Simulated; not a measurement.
# LiMgBN2: energy over the lattice constants a and c

A grid of calculations on LiMgBN₂ (I-4m2, No. 119; 5 atoms in the cell), to see where the energy is lowest and how it rises around there.

Computed with an electronic-structure code (DFT PBE, scalar-relativistic, plane waves, PAW, unless a step's input says otherwise).

16 further runs of the same task are left out: 16 set aside as unsound or not needed.

## (1) The system as given

The structure is tetragonal, space group I-4m2 (No. 119). Conventional cell: a = 3.819 Å, b = 3.819 Å, c = 8.887 Å, α = 90.00°, β = 90.00°, γ = 90.00°. Li (site symmetry -4m2) has 4 N at 2.10 Å as nearest neighbours. Around Mg (site symmetry -4m2) lie 4 N at 2.10 Å. B (site symmetry -4m2) has 2 N at 1.34 Å as nearest neighbours. Around N (site symmetry 2mm) lie 1 B at 1.34 Å.

Coordinates:

```
Li Mg B N
1.0
    -1.90966    1.90966    4.44352
     1.90966   -1.90966    4.44352
     1.90966    1.90966   -4.44352
Li Mg B N
1 1 1 2
Direct
  0.25000 0.75000 0.50000
  0.75000 0.25000 0.50000
  0.50000 0.50000 0.00000
  0.65126 0.65126 0.00000
  0.34874 0.34874 0.00000
```

The structure comes from the Materials Project (structure only).

## (2) Quick check of gap, pressure and forces

input.yaml

```yaml
crystal:
  lattice:
    - [-1.909656, 1.909656, 4.443522]
    - [1.909656, -1.909656, 4.443522]
    - [1.909656, 1.909656, -4.443522]
  atoms:
    - { symbol: Li, position: [0.25, 0.75, 0.5] }
    - { symbol: Mg, position: [0.75, 0.25, 0.5] }
    - { symbol: B, position: [0.5, 0.5, 0.0] }
    - { symbol: "N", position: [0.6512635, 0.6512635, 0.0] }
    - { symbol: "N", position: [0.3487365, 0.3487365, 0.0] }
basis:
  ecutwfc: 520.0
kpoints:
  mp_grid: { grid: [6, 6, 6] }
hamiltonian:
  xc: pbe
scf:
  occupations: { method: gaussian, width: 0.1 }
output:
  forces: true
  stress: true
  eigenvalues: true
```

On the command line:

```sh
$ dft run input.yaml --threads 1 --pin off --max-ram 2048MiB --backend cpu --events-out ev --progress --plain --runs-dir out
```

The log of the run, cut to the lines that bear on the results:

```text
Warning: RAYON_NUM_THREADS=1 ignored (pool sized by the plan → 1); use --threads N
[...]
Pseudopotentials: kind: paw
Pseudopotential: Li, paw, valence charge 3, recommended cutoff 420 eV (normal), Li.paw
Pseudopotential: Mg, paw, valence charge 10, recommended cutoff 420 eV (normal), Mg.paw
Pseudopotential: B, paw, valence charge 3, recommended cutoff 420 eV (normal), B.paw
Pseudopotential: N, paw, valence charge 5, recommended cutoff 420 eV (normal), N.paw
Functional definition: PBE
[...]
Crystal: 5 atoms, lattice volume = 64.818 Å³
Basis set: ecut = 520 eV, 1713 PW (Γ), exchange–correlation on 80×80×80 points (8 copies of the dense FFT grid, shifted against one another)
Bands: 18, of which v1, the nominal top of the filled ones, is band 13 counted from 1 (12 counted from 0)
Symmetry: 8 space group operations
Space group: I-4m2 (ITA 119), of the structure as read, at distance tolerance 4.0e-5 Å
k-points: 30 of 216 (time reversal used)
[...]
SCF iter   1: F=—  HF=-3057.066059 eV  |F-HF|=—  |Δ(HF+E_count)|=         —  Δρ=1.93e-3  dr2=2.65e-3  ethr=1.77e-3  ⟨swp⟩=5.9  Hψ=2815  notcnv=0
[...]
SCF iter   6: F=-3057.068757 eV  HF=-3057.068757 eV  |F-HF|=1.33e-8  |Δ(HF+E_count)|=   2.51e-6  Δρ=9.16e-6  dr2=3.20e-8  ethr=3.85e-10  ⟨swp⟩=8.0  Hψ=2677  notcnv=0
[...]
SCF converged after 6 iterations
Free energy (F): -3057.068757 eV
[...]
E sigma→0 (E₀):  -3057.068757 eV
Fermi energy:    4.429867 eV
[...]
--- Forces (eV/Å), atoms counted from 1 ---
  atom   1  Li     0.00000000     0.00000000     0.00000000
  atom   2  Mg    -0.00000000     0.00000000     0.00000000
  atom   3  B     -0.00000000     0.00000000    -0.00000000
  atom   4  N      0.00000000     0.00000000     0.05753352
  atom   5  N     -0.00000000     0.00000000    -0.05753352
[...]
--- Stress (GPa, compression-positive) ---
       -0.469246       0.000000      -0.000000
        0.000000      -0.469246       0.000000
       -0.000000       0.000000       0.044200
  P = ⅓ Tr σ = -0.2981 GPa (-2.981 kbar)
--- Band table (eV; the first three rows and the last of 30) ---
  k-point 0: bands = ["-70.3725", "-40.4230", "-37.1859", "-37.1028", "-37.1028", "-11.2132", "-10.1893", "-1.6347", "0.6172", "1.0123", "1.0123", "1.7761", "1.7761", "5.7308", "9.2080", "10.9683", "10.9683"]
[...]
```

It took 13 s on 1 thread of Intel Xeon at 2.50GHz (Skylake/Cascade Lake), shared host; peak memory 0.4 GiB.

From the probe: pressure -0.3 GPa, largest force 0.06 eV/Å, gap on this mesh 2.60 eV. By this gap the next run takes a mesh of 8×8×8 and a smearing of 0.02 eV.

## (3) Relaxing cell and atoms

Changes to input.yaml since step 2:

```diff
@@ -14,3 +14,3 @@
 kpoints:
-  mp_grid: { grid: [6, 6, 6] }
+  mp_grid: { grid: [8, 8, 8] }
 hamiltonian:
@@ -18,3 +18,3 @@
 scf:
-  occupations: { method: gaussian, width: 0.1 }
+  occupations: { method: gaussian, width: 0.02 }
 output:
@@ -23 +23,6 @@
   eigenvalues: true
+relax:
+  adjacent_minimum: "off"
+  f_tol: 0.005
+  max_steps: 80
+  cell: { stress_tol: 0.05 }
```

On the command line:

```sh
$ dft run input.yaml --threads 1 --pin off --max-ram 2048MiB --backend cpu --events-out ev --progress --plain --runs-dir out
```

The log of the run:

```text
Warning: RAYON_NUM_THREADS=1 ignored (pool sized by the plan → 1); use --threads N
Engine: dft, x86_64-unknown-linux-gnu
Pseudopotentials: kind: paw
Pseudopotential: Li, paw, valence charge 3, recommended cutoff 420 eV (normal), Li.paw
Pseudopotential: Mg, paw, valence charge 10, recommended cutoff 420 eV (normal), Mg.paw
Pseudopotential: B, paw, valence charge 3, recommended cutoff 420 eV (normal), B.paw
Pseudopotential: N, paw, valence charge 5, recommended cutoff 420 eV (normal), N.paw
Functional definition: PBE
  parameter kappa = 0.804
  parameter beta = 0.06672455060314922
  exchange = pbe_x(kappa = kappa, mu = beta*pi^2/3)
  correlation = pbe_c(beta = beta)
Crystal: 5 atoms, lattice volume = 64.818 Å³
Basis set: ecut = 520 eV, 1713 PW (Γ), exchange–correlation on 80×80×80 points (8 copies of the dense FFT grid, shifted against one another)
Bands: 18, of which v1, the nominal top of the filled ones, is band 13 counted from 1 (12 counted from 0)
Symmetry: 8 space group operations
Space group: I-4m2 (ITA 119), of the structure as read, at distance tolerance 4.0e-5 Å
k-points: 59 of 512 (time reversal used)
Non-local potential: Li, projectors of the file, l = 0: 3, l = 1: 2, l = 2: 1
Non-local potential: Mg, projectors of the file, l = 0: 3, l = 1: 2, l = 2: 1
Non-local potential: B, projectors of the file, l = 0: 2, l = 1: 2, l = 2: 1
Non-local potential: N, projectors of the file, l = 0: 2, l = 1: 2, l = 2: 1
PAW form: soft (Blöchl's): semilocal exchange-correlation on the pseudo side does not see the compensation charge
PAW one-centre angular grid: Li, 110 points (default); XC on 64 Gauss nodes
PAW one-centre angular grid: Mg, 110 points (default); XC on 64 Gauss nodes
PAW one-centre angular grid: B, 110 points (default); XC on 64 Gauss nodes
PAW one-centre angular grid: N, 110 points (default); XC on 64 Gauss nodes
Initial density: superposition of atomic densities (neutral atoms: chi_scale 0, normalization atom), corrected by the library's trained network
Initial wavefunctions: pseudopotential atomic-orbital guess
Functional: x = pbe(κ = 0.804, μ = 0.2195149727645171), c = pbe(β = 0.06672455060314922)
SCF iter   1: F=—  HF=-3057.066062 eV  |F-HF|=—  |Δ(HF+E_count)|=         —  Δρ=1.93e-3  dr2=2.65e-3  ethr=1.77e-3  ⟨swp⟩=6.4  Hψ=5620  notcnv=0
preconditioner: auto → none  [insulator: Δε(μ)=2.545 eV  Ē_g=12.153 eV  σ=0.020 eV  W_gap=1.00  n_scr=14 (ndim 8)  ℏωp=18.4 eV  f_vac=0.114  D(μ)=0.00/eV (n_scr^D=0)  ε∞_Penn≈3.3]
SCF iter   2: F=—  HF=-3057.067659 eV  |F-HF|=—  |Δ(HF+E_count)|=   1.60e-3  Δρ=7.87e-4  dr2=4.31e-4  ethr=1.02e-5  ⟨swp⟩=2.3  Hψ=2152  notcnv=0  defer=59
SCF iter   3: F=—  HF=-3057.068424 eV  |F-HF|=—  |Δ(HF+E_count)|=   7.65e-4  Δρ=4.47e-4  dr2=1.24e-4  ethr=1.66e-6  ⟨swp⟩=2.0  Hψ=1680  notcnv=0  defer=59
SCF iter   4: F=—  HF=-3057.068758 eV  |F-HF|=—  |Δ(HF+E_count)|=   3.33e-4  Δρ=1.79e-4  dr2=3.10e-5  ethr=4.77e-7  ⟨swp⟩=2.0  Hψ=1694  notcnv=0  defer=59
SCF iter   5: F=—  HF=-3057.068774 eV  |F-HF|=—  |Δ(HF+E_count)|=   1.67e-5  Δρ=3.29e-5  dr2=5.83e-7  ethr=1.19e-7  ⟨swp⟩=2.0  Hψ=1399  notcnv=0  defer=59
SCF iter   6: F=-3057.068777 eV  HF=-3057.068777 eV  |F-HF|=1.75e-8  |Δ(HF+E_count)|=   2.51e-6  Δρ=8.65e-6  dr2=2.85e-8  ethr=3.85e-10  ⟨swp⟩=9.8  Hψ=5618  notcnv=0
SCF 1 converged in 6 iterations: F = -3057.068777 eV  dr2 = 2.85e-8
relax step   1: F+E_penalty+E_count = -3057.06877674 eV  Δ(F+E_penalty+E_count) = +0.000e0 eV  max|allowed force component| = 5.755e-2 eV/Å  Δτ_max = 0.0000 Å  P = -0.298 GPa  Ω = 64.818 Å³  (6 SCF iters, dr2 threshold 1.00e-7 eV, accepted)
Crystal: 5 atoms, lattice volume = 64.658 Å³
Initial density: handed on by an earlier stage of this run
Initial wavefunctions: those handed on with the density
iter 1 solved again at ethr=3.91e-7 eV; its pass at ethr=3.10e-3 eV (dr2=1.02e-4 eV) is discarded
SCF iter   1: F=—  HF=-3057.069195 eV  |F-HF|=—  |Δ(HF+E_count)|=         —  Δρ=3.05e-4  dr2=9.43e-5  ethr=3.91e-7  ⟨swp⟩=2.7  Hψ=6052  notcnv=0
preconditioner: auto → none  [insulator: Δε(μ)=2.616 eV  Ē_g=12.190 eV  σ=0.020 eV  W_gap=1.00  n_scr=14 (ndim 8)  ℏωp=18.5 eV  f_vac=0.119  D(μ)=0.00/eV (n_scr^D=0)  ε∞_Penn≈3.3]
SCF iter   2: F=—  HF=-3057.069182 eV  |F-HF|=—  |Δ(HF+E_count)|=   1.36e-5  Δρ=2.24e-4  dr2=3.02e-5  ethr=3.63e-7  ⟨swp⟩=2.0  Hψ=1534  notcnv=0
SCF iter   3: F=—  HF=-3057.069174 eV  |F-HF|=—  |Δ(HF+E_count)|=   7.31e-6  Δρ=5.36e-5  dr2=1.76e-6  ethr=1.16e-7  ⟨swp⟩=2.0  Hψ=1477  notcnv=0
SCF iter   4: F=-3057.069175 eV  HF=-3057.069175 eV  |F-HF|=1.44e-8  |Δ(HF+E_count)|=   2.99e-7  Δρ=7.11e-6  dr2=2.72e-8  ethr=1.92e-9  ⟨swp⟩=6.6  Hψ=4720  notcnv=0
SCF 2 converged in 4 iterations: F = -3057.069175 eV  dr2 = 2.72e-8
relax step   2: F+E_penalty+E_count = -3057.06917464 eV  Δ(F+E_penalty+E_count) = -3.979e-4 eV  max|allowed force component| = 1.907e-2 eV/Å  Δτ_max = 0.0001 Å  P = -0.174 GPa  Ω = 64.658 Å³  energy of the carried Pulay correction = +6.043e-6 eV  (4 SCF iters, dr2 threshold 5.00e-7 eV, accepted)
Crystal: 5 atoms, lattice volume = 64.479 Å³
iter 1 solved again at ethr=5.10e-7 eV; its pass at ethr=3.10e-3 eV (dr2=1.33e-4 eV) is discarded
SCF iter   1: F=—  HF=-3057.069348 eV  |F-HF|=—  |Δ(HF+E_count)|=         —  Δρ=3.55e-4  dr2=1.19e-4  ethr=5.10e-7  ⟨swp⟩=2.8  Hψ=6172  notcnv=0
preconditioner: auto → none  [insulator: Δε(μ)=2.627 eV  Ē_g=12.203 eV  σ=0.020 eV  W_gap=1.00  n_scr=14 (ndim 8)  ℏωp=18.5 eV  f_vac=0.118  D(μ)=0.00/eV (n_scr^D=0)  ε∞_Penn≈3.3]
SCF iter   2: F=—  HF=-3057.069331 eV  |F-HF|=—  |Δ(HF+E_count)|=   1.78e-5  Δρ=2.51e-4  dr2=3.59e-5  ethr=4.57e-7  ⟨swp⟩=2.0  Hψ=1534  notcnv=0
SCF iter   3: F=—  HF=-3057.069322 eV  |F-HF|=—  |Δ(HF+E_count)|=   8.56e-6  Δρ=6.05e-5  dr2=2.42e-6  ethr=1.38e-7  ⟨swp⟩=2.0  Hψ=1482  notcnv=0
SCF iter   4: F=-3057.069322 eV  HF=-3057.069322 eV  |F-HF|=1.44e-8  |Δ(HF+E_count)|=   3.55e-7  Δρ=1.08e-5  dr2=8.65e-8  ethr=5.69e-10  ⟨swp⟩=4.6  Hψ=5407  notcnv=0
SCF 3 converged in 4 iterations: F = -3057.069322 eV  dr2 = 8.65e-8
relax step   3: F+E_penalty+E_count = -3057.06932233 eV  Δ(F+E_penalty+E_count) = -1.477e-4 eV  max|allowed force component| = 4.604e-3 eV/Å  Δτ_max = 0.0002 Å  P = -0.005 GPa  Ω = 64.479 Å³  energy of the carried Pulay correction = +1.280e-5 eV  (4 SCF iters, dr2 threshold 1.48e-7 eV, accepted)
Initial wavefunctions: pseudopotential atomic-orbital guess (no wavefunctions were taken with the density)
iter 1 solved again at ethr=2.88e-8 eV; its pass at ethr=3.10e-3 eV (dr2=7.50e-6 eV) is discarded
SCF iter   1: F=—  HF=-3057.069309 eV  |F-HF|=—  |Δ(HF+E_count)|=         —  Δρ=1.12e-5  dr2=8.68e-8  ethr=2.88e-8  ⟨swp⟩=4.0  Hψ=8785  notcnv=0
preconditioner: auto → none  [insulator: Δε(μ)=2.622 eV  Ē_g=12.200 eV  σ=0.020 eV  W_gap=1.00  n_scr=14 (ndim 8)  ℏωp=18.5 eV  f_vac=0.119  D(μ)=0.00/eV (n_scr^D=0)  ε∞_Penn≈3.3]
SCF iter   2: F=—  HF=-3057.069309 eV  |F-HF|=—  |Δ(HF+E_count)|=   3.00e-9  Δρ=5.98e-6  dr2=1.45e-8  ethr=3.34e-10  ⟨swp⟩=2.0  Hψ=1759  notcnv=0
SCF iter   3: F=—  HF=-3057.069309 eV  |F-HF|=—  |Δ(HF+E_count)|=   1.28e-8  Δρ=2.37e-6  dr2=3.74e-9  ethr=5.59e-11  ⟨swp⟩=2.0  Hψ=1416  notcnv=0
SCF iter   4: F=—  HF=-3057.069309 eV  |F-HF|=—  |Δ(HF+E_count)|=   2.77e-9  Δρ=9.72e-7  dr2=7.82e-10  ethr=1.44e-11  ⟨swp⟩=2.0  Hψ=1534  notcnv=0
SCF iter   5: F=-3057.069309 eV  HF=-3057.069309 eV  |F-HF|=1.09e-11  |Δ(HF+E_count)|=  1.61e-10  Δρ=1.59e-7  dr2=9.33e-12  ethr=1.00e-12  ⟨swp⟩=3.6  Hψ=4349  notcnv=0
SCF 4 converged in 5 iterations: F = -3057.069309 eV  dr2 = 9.33e-12
relax step   4: F+E_penalty+E_count = -3057.06930932 eV  Δ(F+E_penalty+E_count) = +1.301e-5 eV  max|allowed force component| = 4.265e-3 eV/Å  Δτ_max = 0.0000 Å  P = -0.005 GPa  Ω = 64.479 Å³  stress off target by 1.49e-2 GPa  SCF on the basis re-selected at this cell (its energy is not comparable with the rows above)  (5 SCF iters)
basis re-selected at this cell: Δ(F+E_penalty+E_count) = +1.301e-5 eV, ΔP = +0.001 GPa vs the last step (what re-selecting the basis moved, of the pressure what is left beyond the Pulay correction that the steps carried, after the strain that the cell walked since its last selection, with what the two solves' SCF thresholds leave and, on support functions, any second-order correction that the steps lacked; it is no measure of the basis error at this ecutwfc). This SCF's stress stands 1.49e-2 GPa from its target on what of the cell is left free (relax.cell.stress_tol is 5.00e-2 GPa) and its largest allowed force component is 4.27e-3 eV/Å (relax.f_tol is 5.00e-3 eV/Å): within both
SCF converged after 5 iterations
Free energy (F): -3057.069309 eV
Harris-Foulkes:  -3057.069309 eV  (|F-HF|=1.09e-11)
Internal energy: -3057.069309 eV  (E = F + TS)
E sigma→0 (E₀):  -3057.069309 eV
Fermi energy:    4.471771 eV
--- Per-component energies (eV) ---
  E_band       = -478.990547
  E_kinetic    = 409.912501
  E_local      = -2622.198149  (includes V_loc(G=0)·N_el)
  E_nonlocal   = 166.695616
  E_hartree    = 945.244578
  E_xc         = -192.737643
  E_vxc        = -242.735929  (∫ρ·V_xc dr)
  E_paw        = -646.744653  (= ΣΔE_a)
  E_vpaw       = -81.153699  (= ΣTr[D̂ρ^β])
  E_aug_tail   = -0.000096  (compensation charges beyond the density's cutoff)
  E_ewald      = -1117.241464
  E_smearing   = -0.000000  (= −TS)
  E_closure    = 0.000000  (closes the sum)
  Σ components = -3057.069309   (vs F -3057.069309, Δ=0.00e0)
--- Forces (eV/Å), atoms counted from 1 ---
  atom   1  Li     0.00000000     0.00000000     0.00000000
  atom   2  Mg    -0.00000000     0.00000000     0.00000000
  atom   3  B     -0.00000000     0.00000000    -0.00000000
  atom   4  N      0.00000000     0.00000000    -0.00426502
  atom   5  N     -0.00000000     0.00000000     0.00426502
  max |Σ_I F_I| component: 1.82e-17 eV/Å
--- Stress (GPa, compression-positive) ---
        0.000113       0.000000      -0.000000
        0.000000       0.000113      -0.000000
       -0.000000       0.000000      -0.014906
  P = ⅓ Tr σ = -0.0049 GPa (-0.049 kbar)
--- Band table (eV; the first three rows and the last of 59) ---
  k-point 0: bands = ["-70.3103", "-40.3721", "-37.1230", "-37.0412", "-37.0412", "-11.1868", "-10.1582", "-1.6160", "0.6464", "1.0519", "1.0519", "1.8071", "1.8071", "5.7829", "9.2428", "11.0095", "11.0095", "11.5733"]
  k-point 1: bands = ["-70.3103", "-40.3719", "-37.1230", "-37.0417", "-37.0415", "-11.1239", "-10.1722", "-1.5711", "0.3850", "0.7169", "0.9252", "1.7150", "2.0730", "6.4577", "9.6847", "10.4921", "10.5011", "12.4516"]
  k-point 2: bands = ["-70.3102", "-40.3714", "-37.1228", "-37.0429", "-37.0426", "-10.9685", "-10.2078", "-1.4502", "0.0603", "0.1253", "0.6118", "1.5062", "2.4349", "7.6687", "9.8822", "10.0239", "10.9781", "12.1844"]
  k-point 58: bands = ["-70.3103", "-40.3720", "-37.1231", "-37.0412", "-37.0412", "-10.7651", "-10.6413", "-0.8143", "-0.5065", "0.2599", "0.2599", "3.1606", "3.1606", "6.7206", "9.5377", "9.7231", "9.7231", "11.7672"]
--- Relaxed structure (3 steps of the walk, 3 accepted, 1 SCFs on fresh bases) ---
  F+E_penalty+E_count = -3057.06930932 eV   max|allowed force component| = 4.265e-3 eV/Å   (the final SCF, on the basis selected at the relaxed cell)
  cell:  # Å, volume = 64.4794 Å³
    - [-1.9043053933317824, 1.9043053933317824, 4.445166078570872]
    - [1.9043053933317824, -1.9043053933317824, 4.445166078570872]
    - [1.9043053933317824, 1.9043053933317824, -4.445166078570872]
  atoms:
    - { symbol: Li, position: [0.24999999999999994, 0.7499999999999999, 0.49999999999999994] }
    - { symbol: Mg, position: [0.7499999999999999, 0.24999999999999994, 0.49999999999999994] }
    - { symbol: B, position: [0.4999999999999999, 0.4999999999999999, -6.8900388139104e-35] }
    - { symbol: N, position: [0.651256404078782, 0.651256404078782, -1.1267360585897544e-33] }
    - { symbol: N, position: [0.3487435959212178, 0.3487435959212178, 7.419262015671782e-34] }
```

Run time: 98 s. Hardware: 1 thread of Intel Xeon at 2.50GHz (Skylake/Cascade Lake), shared host; peak memory 0.46 GiB.

The steps of the relaxation:

```csv
step,E - E(step 1) (eV/cell),largest force component (eV/Å),pressure (GPa),volume (Å³)
1,0.0000,0.0576,-0.30,64.82
2,-0.0004,0.0191,-0.17,64.66
3,-0.0005,0.0046,-0.01,64.48
4,-0.0005,0.0043,0.00,64.48
```

Step 1 is the start. Step 4 repeats the geometry before it on a plane-wave basis chosen anew for that cell, so its energy need not be comparable with the rows above.

Lengths and angles in the start's conventional setting:

|  | before | after | change |
| --- | --- | --- | --- |
| a (Å) | 3.819 | 3.809 | -0.3 % |
| b (Å) | 3.819 | 3.809 | -0.3 % |
| c (Å) | 8.887 | 8.890 | 0.0 % |
| volume (Å³/atom) | 12.96 | 12.90 | -0.5 % |
| shortest distance (Å) | 1.344 | 1.345 | 0.0 % |
| space group (0.01 Å) | I-4m2 | I-4m2 | same |

Forces and stress were held to the start's 8 operations: a distortion of lower symmetry was not tested.

## (4) Reference cell

input.yaml

```yaml
crystal:
  lattice:
    - [-1.9043053933, 1.9043053933, 4.4451660786]
    - [1.9043053933, -1.9043053933, 4.4451660786]
    - [1.9043053933, 1.9043053933, -4.4451660786]
  atoms:
    - { symbol: Li, position: [0.25, 0.75, 0.5] }
    - { symbol: Mg, position: [0.75, 0.25, 0.5] }
    - { symbol: B, position: [0.5, 0.5, 0.0] }
    - { symbol: "N", position: [0.6512564041, 0.6512564041, 0.0] }
    - { symbol: "N", position: [0.3487435959, 0.3487435959, 0.0] }
basis:
  ecutwfc: 520.0
kpoints:
  mp_grid: { grid: [8, 8, 8] }
hamiltonian:
  xc: pbe
scf:
  occupations: { method: gaussian, width: 0.05 }
output:
  forces: true
  stress: true
  eigenvalues: true
```

On the command line:

```sh
$ dft run input.yaml --threads 1 --pin off --max-ram 2048MiB --backend cpu --events-out ev --progress --plain --runs-dir out
```

The log of the run, cut to the lines that bear on the results:

```text
Warning: RAYON_NUM_THREADS=1 ignored (pool sized by the plan → 1); use --threads N
[...]
Pseudopotentials: kind: paw
Pseudopotential: Li, paw, valence charge 3, recommended cutoff 420 eV (normal), Li.paw
Pseudopotential: Mg, paw, valence charge 10, recommended cutoff 420 eV (normal), Mg.paw
Pseudopotential: B, paw, valence charge 3, recommended cutoff 420 eV (normal), B.paw
Pseudopotential: N, paw, valence charge 5, recommended cutoff 420 eV (normal), N.paw
Functional definition: PBE
[...]
Crystal: 5 atoms, lattice volume = 64.479 Å³
Basis set: ecut = 520 eV, 1713 PW (Γ), exchange–correlation on 80×80×80 points (8 copies of the dense FFT grid, shifted against one another)
Bands: 18, of which v1, the nominal top of the filled ones, is band 13 counted from 1 (12 counted from 0)
Symmetry: 8 space group operations
Space group: I-4m2 (ITA 119), of the structure as read, at distance tolerance 4.0e-5 Å
[...]
SCF converged after 6 iterations
Free energy (F): -3057.069309 eV
[...]
E sigma→0 (E₀):  -3057.069309 eV
Fermi energy:    4.471943 eV
[...]
--- Forces (eV/Å), atoms counted from 1 ---
  atom   1  Li     0.00000000     0.00000000     0.00000000
  atom   2  Mg    -0.00000000     0.00000000     0.00000000
  atom   3  B     -0.00000000     0.00000000     0.00000000
  atom   4  N      0.00000000     0.00000000    -0.00405095
  atom   5  N     -0.00000000     0.00000000     0.00405095
[...]
--- Stress (GPa, compression-positive) ---
        0.000232       0.000000      -0.000000
        0.000000       0.000232      -0.000000
       -0.000000       0.000000      -0.013562
  P = ⅓ Tr σ = -0.0044 GPa (-0.044 kbar)
--- Band table (eV; the first three rows and the last of 59) ---
  k-point 0: bands = ["-70.3097", "-40.3722", "-37.1225", "-37.0406", "-37.0406", "-11.1867", "-10.1582", "-1.6160", "0.6464", "1.0519", "1.0519", "1.8071", "1.8071", "5.7827", "9.2428", "11.0096", "11.0096"]
[...]
```

Wall time 22 s (1 thread of Intel Xeon at 2.50GHz (Skylake/Cascade Lake), shared host); peak memory 0.44 GiB.

## (5) The grid

The energy is mapped over the lattice constants a and c of the conventional cell.

The axes are (1) lattice constant a (and b): 7 values from 3.542 to 4.075 Å; (2) lattice constant c: 7 values from 7.824 to 9.957 Å.

Nothing else is relaxed (fractional coordinates fixed). Energies count from the relaxed crystal. Points are written as (first, second).

Of the runs on the grid, 8 are shown in the steps below; the others differ only in the two coordinates.

(Continued in part 2 of 2.)
